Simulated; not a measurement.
# Ti⁴⁺ in [Ar]: an all-electron calculation

Aim: the levels, the sizes of the orbitals and the parts of the energy of the titanium ion Ti4+.

Method: non-relativistic Kohn-Sham, PBE, spin-polarised, spherical densities, point nucleus. Code: a radial shooting solver on a logarithmic mesh, Libxc functionals.

**Experimental background.**

From NIST: ionisation energy of Ti⁴⁺ 99.299 ± 0.012 eV.

How close the calculation comes is told below.

## (1) What is computed

- element: titanium (Z = 22)
- charge: +4
- electrons: 18
- configuration: [Ar]

The outer shells:

Ti⁴⁺
```
[Ne] core
3s [↑↓]
3p [↑↓][↑↓][↑↓]
```

In the logs a row gives level, spin channel, occupation and eigenvalue; Etot, Ekin, Encl (electron-nucleus), Eh (Hartree) and Exc are energies, all in hartree; err is the last residual, it the number of iterations.

## (2) The calculation

Input:

```text
Z 22
configuration [Ar] 4s0 3d0
relativity non-relativistic
functional pbe,pbe
spin polarised
nucleus point
```

Run with:

```
> python run_ks.py task.json out
```

All runs below come from this command, one after another.

The program printed:

```text
1s      1   1.0000        -179.73220379
2s      1   1.0000         -21.55813276
2p      1   3.0000         -18.33923329
3s      1   1.0000          -4.15500959
3p      1   3.0000          -3.28320454
4s      1   0.0000          -1.36229080
3d      1   0.0000          -1.92948395
1s      2   1.0000        -179.73220379
2s      2   1.0000         -21.55813276
2p      2   3.0000         -18.33923329
3s      2   1.0000          -4.15500959
3p      2   3.0000          -3.28320454
4s      2   0.0000          -1.36229080
3d      2   0.0000          -1.92948395
Etot -845.723794592172
Ekin 845.0420099588872
Encl -1967.5093413281502
Eh 316.9599464839242
Exc -40.21640970683331
err 3.0912310945386267e-09
it 13
```

Residual by iteration: 6.6e+00, 3.9e+00, 1.8e-01, 1.1e-01, 3.5e-03, 3.3e-04, 2.0e-04, 3.2e-06, 1.6e-06, 8.0e-07, 1.4e-07, 3.1e-09, 3.1e-09.

## (3) Orbitals and density

Sizes of the orbitals, from the radial functions (bohr):

```
level  occupation  energy (eV)      <r>  outermost maximum (interpolated)  90 % within  nodes
   1s           2      -4890.8  0.07018                            0.0461        0.125      0
   2s           2      -586.63   0.3275                             0.271        0.508      1
   2p           6      -499.04   0.2908                             0.221        0.478      0
   3s           2      -113.06   0.9809                             0.864         1.46      2
   3p           6      -89.341    1.029                             0.884         1.56      1
   3d           0      -52.504    1.145                             0.879         1.85      0
   4s           0      -37.070    2.391                              2.23         3.42      3
```

The radial density on a logarithmic grid:

```
r (bohr)  4πr²ρ (e/bohr)
 0.00291          0.6692
 0.00414           1.282
 0.00593           2.433
 0.00844           4.407
  0.0121           7.710
  0.0173           12.59
  0.0246           18.51
  0.0353           24.00
  0.0502           26.01
  0.0720           23.23
   0.102           19.71
   0.147           22.14
   0.210           27.76
   0.299           23.79
   0.429           11.52
   0.609           7.666
   0.874           9.647
    1.24           5.827
    1.78           1.224
    2.55         0.07165
```

Electron localisation function: r (bohr), ELF and a bar.

```
  0.00229  1.00 ##############################
  0.00328  1.00 ##############################
  0.00467  1.00 ##############################
  0.00669  1.00 ##############################
  0.00951  1.00 ##############################
   0.0136  1.00 ##############################
   0.0194  1.00 ##############################
   0.0278  1.00 ##############################
   0.0398  0.98 ##############################
   0.0566  0.91 ###########################
   0.0812  0.52 ################
    0.115  0.27 ########
    0.165  0.55 ################
    0.235  0.83 #########################
    0.337  0.78 #######################
    0.483  0.15 #####
    0.687  0.45 ##############
    0.985  0.89 ###########################
     1.40  0.81 ########################
     2.01  0.30 #########
     2.85  0.01
```

Radial Coulomb (F) and exchange (G) integrals, eV:

```
integral  shells   value
      F0  3p, 3p  23.858
      F2  3p, 3p  12.083
      F0  3p, 3s  24.385
      G1  3p, 3s  16.280
      F0  3p, 2p  32.243
      F2  3p, 2p   6.421
      G0  3p, 2p   2.540
      G2  3p, 2p   2.639
      F0  3p, 2s  31.641
      G1  3p, 2s   1.953
```

X-ray form factor f at sin θ/λ (1/Å): 0.05: 17.81, 0.15: 16.41, 0.25: 14.18, 0.4: 10.83, 0.6: 8.02, 1: 5.73, 1.5: 3.65.

## (4) What came out

```
                        quantity                   value
                    total energy      -845.72379 hartree
exchange-correlation share of it                  4.76 %
                            −T/E                  0.9992
          highest occupied level          3p, -89.341 eV
    most extended occupied level  3p up, <r> = 1.03 bohr
 radius at density 0.001 e/bohr³               2.52 bohr
    maxima of the radial density                       3
         ionisation energy, NIST         99.30 (exp.) eV
```

**Reading.** The radial density shows 3 maxima for 3 occupied principal shells. The ratio −T/E is 0.9992; for a non-relativistic Coulomb system it is 1 up to the kinetic part of correlation. The top level binds by 89.341 eV, 90 % of the NIST ionisation energy of 99.30 eV; the potential of a semilocal functional falls off too fast, so its top eigenvalue is too shallow. 

Run time: the run behind this took 0.1 s (wall time) on one thread (processor not recorded).
